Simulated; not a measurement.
# C: a line through an energy map

Aim: follow the energy of C (P6_3/mmc, No. 194; 4 atoms in the cell) along one coordinate, c/a of the conventional cell, with the other held at volume per atom = 6.223 Å³.

A COD entry behind a cell of this session may itself be a prediction, so a difference from it is no test against experiment.

Computed with an electronic-structure code (DFT PBE, scalar-relativistic, plane waves, PAW, unless a step's input says otherwise).

41 further runs of the same task are left out: 41 set aside as unsound or not needed.

## 1. The starting structure

It takes space group P6_3/mmc (No. 194, hexagonal). Conventional cell: a = 2.512 Å, b = 2.512 Å, c = 4.180 Å, α = 90.00°, β = 90.00°, γ = 120.00°. C (site symmetry 3m) has 4 C at 1.54 to 1.57 Å as nearest neighbours.

Coordinates:

```
CELL_PARAMETERS angstrom
2.51164 0.00000 0.00000
-1.25582 2.17514 0.00000
0.00000 0.00000 4.18029
ATOMIC_POSITIONS crystal
C 0.33333 0.66667 0.06273
C 0.66667 0.33333 0.56273
C 0.33333 0.66667 0.43727
C 0.66667 0.33333 0.93727
```

It is the result of an earlier relaxation at this level (volume 5.71 Å³/atom; gap on the mesh: 3.36 eV).

## 2. The scan

The energy is mapped over volume and the cell's shape.

- volume per atom: 9 values from 5.024 to 6.395 Å³
- c/a of the conventional cell: 9 values from 1.387 to 1.997

Relaxed at each point: the atoms inside the fixed cell. Energies count from the relaxed crystal. Points are written as (first, second).

## 3. Grid point (6.223 Å³, 1.387)

input.yaml reads:

```yaml
crystal:
  lattice:
    - [2.746476096, 0.0, 0.0]
    - [-1.373238048, 2.37851807, 0.0]
    - [0.0, 0.0, 3.8104609356]
  atoms:
    - { symbol: C, position: [0.3333333333, 0.6666666667, 0.0627314063] }
    - { symbol: C, position: [0.6666666667, 0.3333333333, 0.5627314063] }
    - { symbol: C, position: [0.3333333333, 0.6666666667, 0.4372685937] }
    - { symbol: C, position: [0.6666666667, 0.3333333333, 0.9372685937] }
basis:
  ecutwfc: 520.0
kpoints:
  mp_grid: { grid: [12, 12, 6] }
hamiltonian:
  xc: pbe
  pseudopotentials: { kind: paw, paw: { folder: soft_1 } }
scf:
  occupations: { method: gaussian, width: 0.05 }
output:
  forces: true
  stress: true
  eigenvalues: true
relax:
  adjacent_minimum: "off"
  f_tol: 0.01
  max_steps: 30
```

Started as:

```sh
$ dft run input.yaml --threads 1 --pin off --max-ram 2048MiB --backend cpu --events-out ev --progress --plain --runs-dir out
```

Output, cut to the lines that bear on the results:

```text
Warning: output.stress: scf.convergence.dr2_threshold = 1e-7 eV (the SCF's general default) is looser than the 4e-10 eV advised for a printed stress (1e-10 eV for each atom of the cell: 4). What an SCF threshold leaves in a stress goes as its square root, and in the free energy as the [...]
Warning: RAYON_NUM_THREADS=1 ignored (pool sized by the plan → 1); use --threads N
[...]
Pseudopotentials: kind: paw
Pseudopotential: C, paw, valence charge 4, recommended cutoff 420 eV (normal), <dir>
Functional definition: PBE
[...]
Crystal: 4 atoms, lattice volume = 24.892 Å³
Basis set: ecut = 520 eV, 687 PW (Γ), exchange–correlation on 48×48×60 points (8 copies of the dense FFT grid, shifted against one another)
Bands: 12, of which v1, the nominal top of the filled ones, is band 8 counted from 1 (7 counted from 0)
Symmetry: 24 space group operations
Space group: P63/mmc (ITA 194), of the structure as read, at distance tolerance 2.9e-5 Å
k-points: 76 of 864
[...]
SCF iter   1: F=—  HF=-1002.048702 eV  |F-HF|=—  |Δ(HF+E_count)|=         —  Δρ=1.29e-1  dr2=2.98e0  ethr=3.10e-3  ⟨swp⟩=5.4  Hψ=4856  notcnv=0
[...]
relax step   1: F+E_penalty+E_count = -1000.97560430 eV  Δ(F+E_penalty+E_count) = +0.000e0 eV  max|allowed force component| = 1.145e0 eV/Å  Δτ_max = 0.0000 Å  (6 SCF iters, dr2 threshold 2.50e-6 eV, accepted)
[...]
relax step   4: F+E_penalty+E_count = -1001.00180377 eV  Δ(F+E_penalty+E_count) = -1.058e-8 eV  max|allowed force component| = 1.061e-2 eV/Å  Δτ_max = 0.0000 Å  (3 SCF iters, accepted)
[...]
relax step   5: F+E_penalty+E_count = -1001.00180536 eV  Δ(F+E_penalty+E_count) = -1.591e-6 eV  max|allowed force component| = 5.914e-3 eV/Å  Δτ_max = 0.0002 Å  (2 SCF iters, accepted)
SCF converged after 2 iterations
Free energy (F): -1001.001805 eV
[...]
E sigma→0 (E₀):  -1001.001805 eV
Fermi energy:    13.136506 eV
[...]
--- Forces (eV/Å), atoms counted from 1 ---
  atom   1  C     -0.00000000    -0.00000000     0.00591411
  atom   2  C      0.00000000     0.00000000     0.00591411
  atom   3  C      0.00000000    -0.00000000    -0.00591411
  atom   4  C     -0.00000000     0.00000000    -0.00591411
[...]
--- Stress (GPa, compression-positive) ---
      -84.767565       0.000000       0.000000
        0.000000     -84.767565       0.000000
        0.000000       0.000000     126.298040
  P = ⅓ Tr σ = -14.4124 GPa (-144.124 kbar)
--- Band table (eV; the first three rows and the last of 76) ---
  k-point 0: bands = ["-8.6837", "-0.8547", "-0.8406", "7.5424", "7.5424", "10.9967", "12.4038", "12.4038", "14.7566", "14.9739", "14.9739", "19.7067"]
[...]
--- Relaxed structure (5 steps of the walk, 5 accepted, 0 SCFs on fresh bases) ---
  F+E_penalty+E_count = -1001.00180536 eV   max|allowed force component| = 5.914e-3 eV/Å
  atoms:
    - { symbol: C, position: [0.3333333333333333, 0.6666666666666666, 0.05967185452001182] }
    - { symbol: C, position: [0.6666666666666666, 0.3333333333333333, 0.5596718545200118] }
    - { symbol: C, position: [0.3333333333333333, 0.6666666666666666, 0.4403281454799881] }
    - { symbol: C, position: [0.6666666666666666, 0.3333333333333333, 0.940328145479988] }
```

Wall time 4 s (1 thread of Intel Xeon 6975P-C (Granite Rapids), shared host); peak memory 0.34 GiB.

The steps of the relaxation:

```csv
step,E - E(step 1) (eV/cell),largest force component (eV/Å)
1,0.0000,1.1455
2,-0.0224,0.4282
3,-0.0262,0.0103
4,-0.0262,0.0106
5,-0.0262,0.0059
```

Step 1 is the start.

On the map this point reads 534 meV/atom.

## 4. Point (6.223 Å³, 1.452)

Edit input.yaml of step 3 so:

```diff
@@ -2,5 +2,5 @@
   lattice:
-    - [2.746476096, 0.0, 0.0]
-    - [-1.373238048, 2.37851807, 0.0]
-    - [0.0, 0.0, 3.8104609356]
+    - [2.7051261007, 0.0, 0.0]
+    - [-1.3525630503, 2.3427079237, 0.0]
+    - [0.0, 0.0, 3.9278430982]
   atoms:
```

Started as:

```sh
$ dft run input.yaml --threads 1 --pin off --max-ram 2048MiB --backend cpu --events-out ev --progress --plain --runs-dir out
```

Output, cut to the lines that bear on the results:

```text
[...]
relax step   4: F+E_penalty+E_count = -1001.86354521 eV  Δ(F+E_penalty+E_count) = -2.444e-9 eV  max|allowed force component| = 2.876e-3 eV/Å  Δτ_max = 0.0000 Å  (2 SCF iters, accepted)
SCF converged after 2 iterations
Free energy (F): -1001.863545 eV
[...]
E sigma→0 (E₀):  -1001.863545 eV
Fermi energy:    13.375006 eV
[...]
--- Forces (eV/Å), atoms counted from 1 ---
  atom   1  C      0.00000000    -0.00000000    -0.00287624
  atom   2  C     -0.00000000     0.00000000    -0.00287624
  atom   3  C      0.00000000    -0.00000000     0.00287624
  atom   4  C     -0.00000000     0.00000000     0.00287624
[...]
--- Stress (GPa, compression-positive) ---
      -73.226539       0.000000       0.000000
        0.000000     -73.226539       0.000000
        0.000000       0.000000      81.478498
  P = ⅓ Tr σ = -21.6582 GPa (-216.582 kbar)
--- Band table (eV; the first three rows and the last of 76) ---
  k-point 0: bands = ["-8.6384", "-1.5505", "-0.8431", "7.9477", "7.9477", "11.2120", "12.2625", "12.2625", "15.3897", "15.3897", "15.8201", "19.5146"]
[...]
--- Relaxed structure (4 steps of the walk, 4 accepted, 0 SCFs on fresh bases) ---
  F+E_penalty+E_count = -1001.86354521 eV   max|allowed force component| = 2.876e-3 eV/Å
  atoms:
    - { symbol: C, position: [0.3333333333333333, 0.6666666666666666, 0.06124810962685936] }
    - { symbol: C, position: [0.6666666666666666, 0.33333333333333326, 0.5612481096268592] }
    - { symbol: C, position: [0.3333333333333333, 0.6666666666666666, 0.43875189037314055] }
    - { symbol: C, position: [0.6666666666666666, 0.33333333333333326, 0.9387518903731406] }
```

It took 2.9 s on 1 thread of Intel Xeon 6975P-C (Granite Rapids), shared host; peak memory 0.35 GiB.

On the map this point reads 319 meV/atom.

## 5. The run at (6.223 Å³, 1.520)

Edit input.yaml of step 4 so:

```diff
@@ -2,5 +2,5 @@
   lattice:
-    - [2.7051261007, 0.0, 0.0]
-    - [-1.3525630503, 2.3427079237, 0.0]
-    - [0.0, 0.0, 3.9278430982]
+    - [2.6644032736, 0.0, 0.0]
+    - [-1.3322016368, 2.3074409209, 0.0]
+    - [0.0, 0.0, 4.0488272146]
   atoms:
```

Started as:

```sh
$ dft run input.yaml --threads 1 --pin off --max-ram 2048MiB --backend cpu --events-out ev --progress --plain --runs-dir out
```

Output, cut to the lines that bear on the results:

```text
[...]
relax step   4: F+E_penalty+E_count = -1002.46267309 eV  Δ(F+E_penalty+E_count) = -2.701e-10 eV  max|allowed force component| = 3.301e-4 eV/Å  Δτ_max = 0.0000 Å  (2 SCF iters, accepted)
SCF converged after 2 iterations
Free energy (F): -1002.462673 eV
[...]
E sigma→0 (E₀):  -1002.462673 eV
Fermi energy:    13.617470 eV
[...]
--- Forces (eV/Å), atoms counted from 1 ---
  atom   1  C      0.00000000     0.00000000    -0.00033006
  atom   2  C     -0.00000000    -0.00000000    -0.00033006
  atom   3  C     -0.00000000     0.00000000     0.00033006
  atom   4  C     -0.00000000    -0.00000000     0.00033006
[...]
--- Stress (GPa, compression-positive) ---
      -60.402987      -0.000000      -0.000000
       -0.000000     -60.402987       0.000000
       -0.000000       0.000000      39.503775
  P = ⅓ Tr σ = -27.1007 GPa (-271.007 kbar)
--- Band table (eV; the first three rows and the last of 76) ---
  k-point 0: bands = ["-8.6016", "-2.2171", "-0.8138", "8.3574", "8.3574", "11.3792", "12.1462", "12.1462", "15.8324", "15.8324", "16.8766", "19.0514"]
[...]
--- Relaxed structure (4 steps of the walk, 4 accepted, 0 SCFs on fresh bases) ---
  F+E_penalty+E_count = -1002.46267309 eV   max|allowed force component| = 3.301e-4 eV/Å
  atoms:
    - { symbol: C, position: [0.33333333333333337, 0.6666666666666667, 0.06226907303220917] }
    - { symbol: C, position: [0.6666666666666667, 0.33333333333333337, 0.5622690730322092] }
    - { symbol: C, position: [0.33333333333333337, 0.6666666666666667, 0.43773092696779087] }
    - { symbol: C, position: [0.6666666666666667, 0.33333333333333337, 0.9377309269677909] }
```

It took 2.9 s on 1 thread of Intel Xeon 6975P-C (Granite Rapids), shared host; peak memory 0.34 GiB.

On the map this point reads 169 meV/atom.

## 6. The run at (6.223 Å³, 1.590)

Edit input.yaml of step 5 so:

```diff
@@ -2,5 +2,5 @@
   lattice:
-    - [2.6644032736, 0.0, 0.0]
-    - [-1.3322016368, 2.3074409209, 0.0]
-    - [0.0, 0.0, 4.0488272146]
+    - [2.6243194582, 0.0, 0.0]
+    - [-1.3121597291, 2.2727273185, 0.0]
+    - [0.0, 0.0, 4.1734552344]
   atoms:
```

Started as:

```sh
$ dft run input.yaml --threads 1 --pin off --max-ram 2048MiB --backend cpu --events-out ev --progress --plain --runs-dir out
```

Output, cut to the lines that bear on the results:

```text
[...]
relax step   2: F+E_penalty+E_count = -1002.80947852 eV  Δ(F+E_penalty+E_count) = -3.749e-6 eV  max|allowed force component| = 6.040e-3 eV/Å  Δτ_max = 0.0001 Å  (2 SCF iters, accepted)
SCF converged after 2 iterations
Free energy (F): -1002.809479 eV
[...]
E sigma→0 (E₀):  -1002.809479 eV
Fermi energy:    13.856357 eV
[...]
--- Forces (eV/Å), atoms counted from 1 ---
  atom   1  C     -0.00000000    -0.00000000    -0.00604036
  atom   2  C      0.00000000     0.00000000    -0.00604036
  atom   3  C      0.00000000    -0.00000000     0.00604036
  atom   4  C     -0.00000000     0.00000000     0.00604036
[...]
--- Stress (GPa, compression-positive) ---
      -46.519065       0.000000      -0.000000
       -0.000000     -46.519065       0.000000
       -0.000000       0.000000       1.386415
  P = ⅓ Tr σ = -30.5506 GPa (-305.506 kbar)
--- Band table (eV; the first three rows and the last of 76) ---
  k-point 0: bands = ["-8.5775", "-2.8622", "-0.7543", "8.7644", "8.7644", "11.5025", "12.0476", "12.0476", "16.3034", "16.3034", "17.9285", "18.2121"]
[...]
--- Relaxed structure (2 steps of the walk, 2 accepted, 0 SCFs on fresh bases) ---
  F+E_penalty+E_count = -1002.80947852 eV   max|allowed force component| = 6.040e-3 eV/Å
  atoms:
    - { symbol: C, position: [0.33333333333333337, 0.6666666666666667, 0.06270751307290287] }
    - { symbol: C, position: [0.6666666666666666, 0.33333333333333337, 0.5627075130729028] }
    - { symbol: C, position: [0.33333333333333337, 0.6666666666666667, 0.43729248692709705] }
    - { symbol: C, position: [0.6666666666666666, 0.33333333333333337, 0.937292486927097] }
```

Run time: 1.8 s. Hardware: 1 thread of Intel Xeon 6975P-C (Granite Rapids), shared host; peak memory 0.33 GiB.

On the map this point reads 82 meV/atom.

[end of part 1 of 2]
